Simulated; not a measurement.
# BN: under pressure

This session takes BN and sets out to put it under pressure.

Program: an electronic-structure code. Level of theory: DFT PBE+D3(BJ), scalar-relativistic, plane waves, PAW. These are calculated values, not measurements.

5 further runs of the same task are left out: 1 that didn't finish, 4 set aside as unsound or not needed.

## 1. The starting structure

It takes space group R3m (No. 160, trigonal). Conventional cell: a = 2.506 Å, b = 2.506 Å, c = 9.879 Å, α = 90.00°, β = 90.00°, γ = 120.00°. B (site symmetry 3m) is surrounded by 3 N at 1.45 Å. N (site symmetry 3m) is surrounded by 3 B at 1.45 Å.

As a file:

```cif
data_structure
_symmetry_space_group_name_H-M 'P 1'
_symmetry_Int_Tables_number 1
_cell_length_a 2.5061
_cell_length_b 2.5061
_cell_length_c 3.5956
_cell_angle_alpha 90.082
_cell_angle_beta 110.308
_cell_angle_gamma 119.999
_cell_volume 17.91
loop_
_atom_site_label
_atom_site_type_symbol
_atom_site_fract_x
_atom_site_fract_y
_atom_site_fract_z
_atom_site_occupancy
B1 B 0.99104 0.99142 0.99385 1
N1 N 0.65711 0.32446 0.99296 1
```

It goes back to an entry of the Materials Project, which need not be the stable form.

This cell was relaxed beforehand with the same method: volume 8.96 Å³/atom, gap on the mesh 4.23 eV.

## 2. Relaxing at 9 GPa

What is minimised here is the enthalpy; the energy can go up as the cell is squeezed.

The input, input.yaml:

```yaml
crystal:
  lattice:
    - [2.4950430224, 0.0021921667, -0.235108232]
    - [-1.2383183138, 2.166060811, 0.2350929314]
    - [-0.9368797319, -0.9052854162, 3.3513133621]
  atoms:
    - { symbol: B, position: [0.9910387841, 0.9914237065, -0.0061515094] }
    - { symbol: "N", position: [0.6571102159, 0.3244602935, 0.9929565094] }
basis:
  ecutwfc: 420
kpoints:
  mp_grid: { grid: [12, 12, 12] }
hamiltonian:
  xc: pbe
  dispersion: d3bj
scf:
  occupations: { method: fixed }
output:
  forces: true
  stress: true
  eigenvalues: true
relax:
  adjacent_minimum: "off"
  f_tol: 0.001
  max_steps: 60
  cell: { stress_tol: 0.02, p_target: 9.0 }
```

The run is started by

```bash
dft run input.yaml --threads 1 --pin off --max-ram 3072MiB --backend cpu --events-out ev --progress --plain --runs-dir out
```

The log of the run:

```text
Warning: RAYON_NUM_THREADS=1 ignored (pool sized by the plan → 1); use --threads N
Engine: dft, x86_64-unknown-linux-gnu
Pseudopotentials: kind: paw
Pseudopotential: B, paw, valence charge 3, recommended cutoff 420 eV (normal), B.paw
Pseudopotential: N, paw, valence charge 5, recommended cutoff 420 eV (normal), N.paw
Functional definition: PBE
  parameter kappa = 0.804
  parameter beta = 0.06672455060314922
  exchange = pbe_x(kappa = kappa, mu = beta*pi^2/3)
  correlation = pbe_c(beta = beta)
Crystal: 2 atoms, lattice volume = 17.911 Å³
Basis set: ecut = 420 eV, 347 PW (Γ), exchange–correlation on 36×36×50 points (8 copies of the dense FFT grid, shifted against one another)
Bands: 8, of which v1, the nominal top of the filled ones, is band 4 counted from 1 (3 counted from 0)
Symmetry: 2 space group operations
Space group: Cm (ITA 8), of the structure as read, at distance tolerance 2.6e-5 Å
k-points: 476 of 1728 (time reversal used)
Non-local potential: B, projectors of the file, l = 0: 2, l = 1: 2, l = 2: 1
Non-local potential: N, projectors of the file, l = 0: 2, l = 1: 2, l = 2: 1
PAW form: soft (Blöchl's): semilocal exchange-correlation on the pseudo side does not see the compensation charge
PAW one-centre angular grid: B, 110 points (default); XC on 64 Gauss nodes
PAW one-centre angular grid: N, 110 points (default); XC on 64 Gauss nodes
Initial density: superposition of atomic densities (neutral atoms: chi_scale 0, normalization atom), corrected by the library's trained network
Initial wavefunctions: pseudopotential atomic-orbital guess
Functional: x = pbe(κ = 0.804, μ = 0.2195149727645171), c = pbe(β = 0.06672455060314922)
SCF iter   1: F=—  HF=-542.685746 eV  |F-HF|=—  |Δ(HF+E_count)|=         —  Δρ=1.66e-3  dr2=1.75e-4  ethr=1.77e-3  ⟨swp⟩=4.0  Hψ=21497  notcnv=0  defer=782
preconditioner: auto → none  [insulator: Δε(μ)=4.218 eV  Ē_g=18.622 eV  n_scr=2 (ndim 8)  ℏωp=24.8 eV  f_vac=0.000  ε∞_Penn≈2.8]
SCF iter   2: F=—  HF=-542.686655 eV  |F-HF|=—  |Δ(HF+E_count)|=   9.09e-4  Δρ=8.57e-4  dr2=3.09e-5  ethr=2.19e-6  ⟨swp⟩=2.0  Hψ=10475  notcnv=0  defer=949
SCF iter   3: F=—  HF=-542.686816 eV  |F-HF|=—  |Δ(HF+E_count)|=   1.61e-4  Δρ=4.23e-4  dr2=6.87e-6  ethr=3.87e-7  ⟨swp⟩=2.0  Hψ=6102  notcnv=0  defer=841
SCF iter   4: F=—  HF=-542.686871 eV  |F-HF|=—  |Δ(HF+E_count)|=   5.47e-5  Δρ=4.34e-5  dr2=1.88e-7  ethr=8.58e-8  ⟨swp⟩=2.0  Hψ=6599  notcnv=0  defer=952
iter 5 did not close the SCF: its close was put off for the readings that it lacked (scf_convergence_deferred on its scf_iter line)
SCF iter   5: F=-542.686871 eV  HF=-542.686871 eV  |F-HF|=2.66e-8  |Δ(HF+E_count)|=   5.43e-9  Δρ=1.57e-5  dr2=1.84e-8  ethr=2.35e-9  ⟨swp⟩=2.0  Hψ=5712  notcnv=0  defer=952
SCF iter   6: F=-542.686871 eV  HF=-542.686871 eV  |F-HF|=2.22e-10  |Δ(HF+E_count)|=   3.14e-8  Δρ=2.57e-6  dr2=5.68e-10  ethr=2.30e-10  ⟨swp⟩=5.0  Hψ=20857  notcnv=0
SCF 1 converged in 6 iterations: F = -542.686871 eV  dr2 = 5.68e-10
relax step   1: F+E_penalty+E_count = -542.68687104 eV  Δ(F+E_penalty+E_count) = +0.000e0 eV  max|allowed force component| = 4.883e-5 eV/Å  Δτ_max = 0.0000 Å  P = +0.000 GPa  Ω = 17.911 Å³  (6 SCF iters, dr2 threshold 1.00e-7 eV, accepted)
Crystal: 2 atoms, lattice volume = 16.872 Å³
Basis set: ecut = 420 eV, 311 PW (Γ), exchange–correlation on 36×36×50 points (8 copies of the dense FFT grid, shifted against one another)
Initial density: handed on by an earlier stage of this run
Initial wavefunctions: those handed on with the density
iter 1 solved again at ethr=2.01e-4 eV; its pass at ethr=3.10e-3 eV (dr2=1.61e-2 eV) is discarded
SCF iter   1: F=—  HF=-542.686372 eV  |F-HF|=—  |Δ(HF+E_count)|=         —  Δρ=8.70e-3  dr2=1.70e-2  ethr=2.01e-4  ⟨swp⟩=1.0  Hψ=31607  notcnv=0  defer=131
preconditioner: auto → none  [insulator: Δε(μ)=4.154 eV  Ē_g=18.993 eV  n_scr=2 (ndim 8)  ℏωp=25.6 eV  f_vac=0.000  ε∞_Penn≈2.8]
SCF iter   2: F=—  HF=-542.682128 eV  |F-HF|=—  |Δ(HF+E_count)|=   4.24e-3  Δρ=4.08e-3  dr2=1.94e-3  ethr=2.01e-4  ⟨swp⟩=2.8  Hψ=6491  notcnv=0  defer=945
SCF iter   3: F=—  HF=-542.681934 eV  |F-HF|=—  |Δ(HF+E_count)|=   1.94e-4  Δρ=1.31e-3  dr2=2.92e-4  ethr=2.43e-5  ⟨swp⟩=2.5  Hψ=6452  notcnv=0  defer=945
SCF iter   4: F=—  HF=-542.681994 eV  |F-HF|=—  |Δ(HF+E_count)|=   6.02e-5  Δρ=3.49e-4  dr2=8.83e-6  ethr=3.65e-6  ⟨swp⟩=2.8  Hψ=6528  notcnv=0  defer=951
SCF iter   5: F=—  HF=-542.682006 eV  |F-HF|=—  |Δ(HF+E_count)|=   1.14e-5  Δρ=1.54e-5  dr2=2.69e-8  ethr=2.50e-9  ⟨swp⟩=5.1  Hψ=25956  notcnv=0
SCF iter   6: F=-542.682006 eV  HF=-542.682006 eV  |F-HF|=6.98e-10  |Δ(HF+E_count)|=   8.09e-9  Δρ=2.16e-6  dr2=3.22e-10  ethr=3.37e-10  ⟨swp⟩=2.1  Hψ=13405  notcnv=0
SCF 2 converged in 6 iterations: F = -542.682006 eV  dr2 = 3.22e-10
relax step   2: F+E_penalty+E_count = -542.68200565 eV  Δ(F+E_penalty+E_count) = +4.865e-3 eV  max|allowed force component| = 2.403e-2 eV/Å  Δτ_max = 0.0002 Å  P = +4.632 GPa  Ω = 16.872 Å³  energy of the carried Pulay correction = +4.299e-3 eV  (6 SCF iters, dr2 threshold 2.00e-7 eV, accepted)
Crystal: 2 atoms, lattice volume = 15.929 Å³
Basis set: ecut = 420 eV, 303 PW (Γ), exchange–correlation on 36×36×50 points (8 copies of the dense FFT grid, shifted against one another)
iter 1 solved again at ethr=1.53e-4 eV; its pass at ethr=3.10e-3 eV (dr2=1.22e-2 eV) is discarded
SCF iter   1: F=—  HF=-542.662717 eV  |F-HF|=—  |Δ(HF+E_count)|=         —  Δρ=8.09e-3  dr2=1.31e-2  ethr=1.53e-4  ⟨swp⟩=1.0  Hψ=31664  notcnv=0  defer=229
preconditioner: auto → none  [insulator: Δε(μ)=3.975 eV  Ē_g=19.255 eV  n_scr=2 (ndim 8)  ℏωp=26.3 eV  f_vac=0.000  ε∞_Penn≈2.9]
SCF iter   2: F=—  HF=-542.659993 eV  |F-HF|=—  |Δ(HF+E_count)|=   2.72e-3  Δρ=3.84e-3  dr2=1.56e-3  ethr=1.53e-4  ⟨swp⟩=2.7  Hψ=6481  notcnv=0  defer=945
SCF iter   3: F=—  HF=-542.659965 eV  |F-HF|=—  |Δ(HF+E_count)|=   2.75e-5  Δρ=1.33e-3  dr2=2.54e-4  ethr=1.95e-5  ⟨swp⟩=2.8  Hψ=6538  notcnv=0  defer=945
SCF iter   4: F=—  HF=-542.660045 eV  |F-HF|=—  |Δ(HF+E_count)|=   7.92e-5  Δρ=3.23e-4  dr2=6.86e-6  ethr=3.17e-6  ⟨swp⟩=2.8  Hψ=6546  notcnv=0  defer=951
SCF iter   5: F=—  HF=-542.660053 eV  |F-HF|=—  |Δ(HF+E_count)|=   8.55e-6  Δρ=1.44e-5  dr2=1.73e-8  ethr=2.50e-9  ⟨swp⟩=5.1  Hψ=25289  notcnv=0
SCF iter   6: F=-542.660053 eV  HF=-542.660053 eV  |F-HF|=4.16e-10  |Δ(HF+E_count)|=   1.19e-8  Δρ=2.72e-6  dr2=7.01e-10  ethr=2.16e-10  ⟨swp⟩=2.0  Hψ=12953  notcnv=0
SCF 3 converged in 6 iterations: F = -542.660053 eV  dr2 = 7.01e-10
relax step   3: F+E_penalty+E_count = -542.66005313 eV  Δ(F+E_penalty+E_count) = +2.195e-2 eV  max|allowed force component| = 2.479e-2 eV/Å  Δτ_max = 0.0022 Å  P = +8.201 GPa  Ω = 15.929 Å³  energy of the carried Pulay correction = +8.447e-3 eV  (6 SCF iters, dr2 threshold 2.00e-7 eV, accepted)
[... from here on, the SCF cycles and remarks between the steps are left out ...]
relax step   4: F+E_penalty+E_count = -542.63817471 eV  Δ(F+E_penalty+E_count) = +2.188e-2 eV  max|allowed force component| = 1.139e-2 eV/Å  Δτ_max = 0.0043 Å  P = +9.181 GPa  Ω = 15.418 Å³  energy of the carried Pulay correction = +1.081e-2 eV  (5 SCF iters, dr2 threshold 2.00e-7 eV, accepted)
relax step   5: F+E_penalty+E_count = -542.64047717 eV  Δ(F+E_penalty+E_count) = -2.302e-3 eV  max|allowed force component| = 1.461e-3 eV/Å  Δτ_max = 0.0009 Å  P = +8.983 GPa  Ω = 15.461 Å³  energy of the carried Pulay correction = +1.061e-2 eV  (4 SCF iters, dr2 threshold 1.96e-7 eV, accepted)
relax step   6: F+E_penalty+E_count = -542.64050782 eV  Δ(F+E_penalty+E_count) = -3.064e-5 eV  max|allowed force component| = 1.074e-5 eV/Å  Δτ_max = 0.0001 Å  P = +9.001 GPa  Ω = 15.462 Å³  energy of the carried Pulay correction = +1.060e-2 eV  (4 SCF iters, dr2 threshold 2.67e-9 eV, accepted)
relax step   7: F+E_penalty+E_count = -542.63657371 eV  Δ(F+E_penalty+E_count) = +3.934e-3 eV  max|allowed force component| = 2.134e-5 eV/Å  Δτ_max = 0.0000 Å  P = +8.543 GPa  Ω = 15.462 Å³  stress off target by 6.56e-1 GPa  SCF on the basis re-selected at this cell (its energy is not comparable with the rows above)  (6 SCF iters)
relax step   8: F+E_penalty+E_count = -542.63167827 eV  Δ(F+E_penalty+E_count) = +4.895e-3 eV  max|allowed force component| = 1.185e-3 eV/Å  Δτ_max = 0.0005 Å  P = +9.038 GPa  Ω = 15.363 Å³  energy of the carried Pulay correction = +4.671e-4 eV  (4 SCF iters, dr2 threshold 2.00e-7 eV, accepted)
relax step   9: F+E_penalty+E_count = -542.63197959 eV  Δ(F+E_penalty+E_count) = -3.013e-4 eV  max|allowed force component| = 3.263e-5 eV/Å  Δτ_max = 0.0000 Å  P = +9.001 GPa  Ω = 15.369 Å³  energy of the carried Pulay correction = +4.397e-4 eV  (3 SCF iters, dr2 threshold 6.58e-9 eV, accepted)
relax step  10: F+E_penalty+E_count = -542.63153638 eV  Δ(F+E_penalty+E_count) = +4.432e-4 eV  max|allowed force component| = 3.342e-5 eV/Å  Δτ_max = 0.0000 Å  P = +8.970 GPa  Ω = 15.369 Å³  stress off target by 5.92e-2 GPa  SCF on the basis re-selected at this cell (its energy is not comparable with the rows above)  (5 SCF iters)
relax step  11: F+E_penalty+E_count = -542.63118384 eV  Δ(F+E_penalty+E_count) = +3.525e-4 eV  max|allowed force component| = 1.773e-5 eV/Å  Δτ_max = 0.0000 Å  P = +8.997 GPa  Ω = 15.362 Å³  energy of the carried Pulay correction = +3.346e-5 eV  (4 SCF iters, dr2 threshold 8.77e-9 eV, accepted)
iter 1 solved again at ethr=4.44e-8 eV; its pass at ethr=3.10e-3 eV (dr2=3.55e-6 eV) is discarded
SCF iter   1: F=—  HF=-542.631155 eV  |F-HF|=—  |Δ(HF+E_count)|=         —  Δρ=4.68e-6  dr2=7.04e-10  ethr=4.44e-8  ⟨swp⟩=3.3  Hψ=32307  notcnv=0  defer=880
SCF iter   2: F=—  HF=-542.631155 eV  |F-HF|=—  |Δ(HF+E_count)|=   8.43e-7  Δρ=2.30e-6  dr2=1.83e-10  ethr=8.80e-12  ⟨swp⟩=2.5  Hψ=5996  notcnv=0  defer=700
SCF iter   3: F=—  HF=-542.631155 eV  |F-HF|=—  |Δ(HF+E_count)|=  5.77e-10  Δρ=5.79e-7  dr2=3.28e-11  ethr=2.29e-12  ⟨swp⟩=2.3  Hψ=5553  notcnv=0  defer=700
SCF iter   4: F=-542.631155 eV  HF=-542.631155 eV  |F-HF|=1.14e-13  |Δ(HF+E_count)|=  1.25e-12  Δρ=9.84e-8  dr2=8.07e-13  ethr=1.00e-12  ⟨swp⟩=5.9  Hψ=22261  notcnv=0
SCF 12 converged in 4 iterations: F = -542.631155 eV  dr2 = 8.07e-13
relax step  12: F+E_penalty+E_count = -542.63115542 eV  Δ(F+E_penalty+E_count) = +2.842e-5 eV  max|allowed force component| = 3.370e-5 eV/Å  Δτ_max = 0.0000 Å  P = +8.996 GPa  Ω = 15.362 Å³  stress off target by 1.19e-2 GPa  SCF on the basis re-selected at this cell (its energy is not comparable with the rows above)  (4 SCF iters)
basis re-selected at this cell: Δ(F+E_penalty+E_count) = +2.842e-5 eV, ΔP = -0.001 GPa vs the last step (what re-selecting the basis moved, of the pressure what is left beyond the Pulay correction that the steps carried, after the strain that the cell walked since its last selection, with what the two solves' SCF thresholds leave and, on support functions, any second-order correction that the steps lacked; it is no measure of the basis error at this ecutwfc). This SCF's stress stands 1.19e-2 GPa from its target on what of the cell is left free (relax.cell.stress_tol is 2.00e-2 GPa) and its largest allowed force component is 3.37e-5 eV/Å (relax.f_tol is 1.00e-3 eV/Å): within both
SCF converged after 4 iterations
Free energy (F): -542.631155 eV
Harris-Foulkes:  -542.631155 eV  (|F-HF|=1.14e-13)
Internal energy: -542.631155 eV  (E = F + TS)
E sigma→0 (E₀):  -542.631155 eV
Fermi energy:    6.680506 eV
--- Per-component energies (eV) ---
  E_band       = -4.975636
  E_kinetic    = 185.029412
  E_local      = -280.311377  (includes V_loc(G=0)·N_el)
  E_nonlocal   = 58.101754
  E_hartree    = 85.144417
  E_xc         = -92.700955
  E_vxc        = -115.079874  (∫ρ·V_xc dr)
  E_paw        = -206.963159  (= ΣΔE_a)
  E_vpaw       = -23.004473  (= ΣTr[D̂ρ^β])
  E_aug_tail   = 0.000102  (compensation charges beyond the density's cutoff)
  E_ewald      = -290.591369
  E_disp       = -0.339979  (pairwise vdW)
  E_smearing   = -0.000000  (= −TS)
  E_closure    = -0.000000  (closes the sum)
  Σ components = -542.631155   (vs F -542.631155, Δ=0.00e0)
--- Forces (eV/Å), atoms counted from 1 ---
  atom   1  B      0.00001141    -0.00000661     0.00003369
  atom   2  N     -0.00001144     0.00000663    -0.00003370
  max |Σ_I F_I| component: 3.02e-8 eV/Å
--- Stress (GPa, compression-positive) ---
        8.999313      -0.000066      -0.001095
       -0.000066       8.999238       0.000634
       -0.001010       0.000585       8.988240
  P = ⅓ Tr σ = 8.9956 GPa (89.956 kbar)
--- Band table (eV; the first three rows and the last of 476) ---
  k-point 0: bands = ["-11.6297", "3.4663", "5.3110", "5.3110", "13.0461", "18.4425", "18.4425", "20.0141"]
  k-point 1: bands = ["-11.5825", "3.0992", "5.3055", "5.3056", "13.5280", "18.4286", "18.4286", "20.0079"]
  k-point 2: bands = ["-11.4489", "2.2178", "5.2904", "5.2904", "14.7170", "18.3893", "18.3893", "19.9850"]
  k-point 475: bands = ["-7.9613", "-2.2492", "2.2987", "4.9722", "10.4954", "16.4093", "22.3456", "26.8644"]
--- Relaxed structure (9 steps of the walk, 9 accepted, 3 SCFs on fresh bases) ---
  F+E_penalty+E_count = -542.63115542 eV   max|allowed force component| = 3.370e-5 eV/Å   (the final SCF, on the basis selected at the relaxed cell)
  cell:  # Å, volume = 15.3621 Å³
    - [2.4768431750955684, 0.0022710783584401215, -0.23545660361482537]
    - [-1.2292031619389143, 2.1503078875881436, 0.23544141363792337]
    - [-0.9705588510985023, -0.8752981496989286, 2.926924809366376]
  atoms:
    - { symbol: B, position: [0.9923399371599371, 0.9920747669490604, -0.004199295891003188] }
    - { symbol: N, position: [0.655809062840063, 0.3238092330509401, 0.9910042958910033] }
```

Wall time 3 min (1 thread of Intel Xeon at 2.50GHz (Skylake/Cascade Lake), shared host); peak memory 0.43 GiB.

Step by step:

| step | energy from step 1 (eV/cell) | largest force component (eV/Å) | pressure (GPa) | volume (Å³) |
| --- | --- | --- | --- | --- |
| 1 | 0.0000 | 0.0000 | 0.00 | 17.91 |
| 2 | 0.0049 | 0.0240 | 4.63 | 16.87 |
| 3 | 0.0268 | 0.0248 | 8.20 | 15.93 |
| 4 | 0.0487 | 0.0114 | 9.18 | 15.42 |
| 5 | 0.0464 | 0.0015 | 8.98 | 15.46 |
| 6 | 0.0464 | 0.0000 | 9.00 | 15.46 |
| 7 | 0.0503 | 0.0000 | 8.54 | 15.46 |
| 8 | 0.0552 | 0.0012 | 9.04 | 15.36 |
| 9 | 0.0549 | 0.0000 | 9.00 | 15.37 |
| 10 | 0.0553 | 0.0000 | 8.97 | 15.37 |
| 11 | 0.0557 | 0.0000 | 9.00 | 15.36 |
| 12 | 0.0557 | 0.0000 | 9.00 | 15.36 |

Step 1 is the start. Steps 7, 10, 12 each repeat the geometry before them on a plane-wave basis chosen anew, so the energy can jump there without any move.

Lengths and angles in the start's conventional setting:

«Before» is this run's own start.

|  | before | after | change |
| --- | --- | --- | --- |
| a (Å) | 2.506 | 2.488 | -0.7 % |
| b (Å) | 2.506 | 2.488 | -0.7 % |
| c (Å) | 9.879 | 8.597 | -13.0 % |
| α (°) | 90.09 | 90.00 | -0.1 % |
| volume (Å³/atom) | 8.96 | 7.68 | -14.2 % |
| shortest distance (Å) | 1.447 | 1.437 | -0.7 % |
| space group (0.01 Å) | R3m | R3m | same |

(Continued in part 2 of 2.)
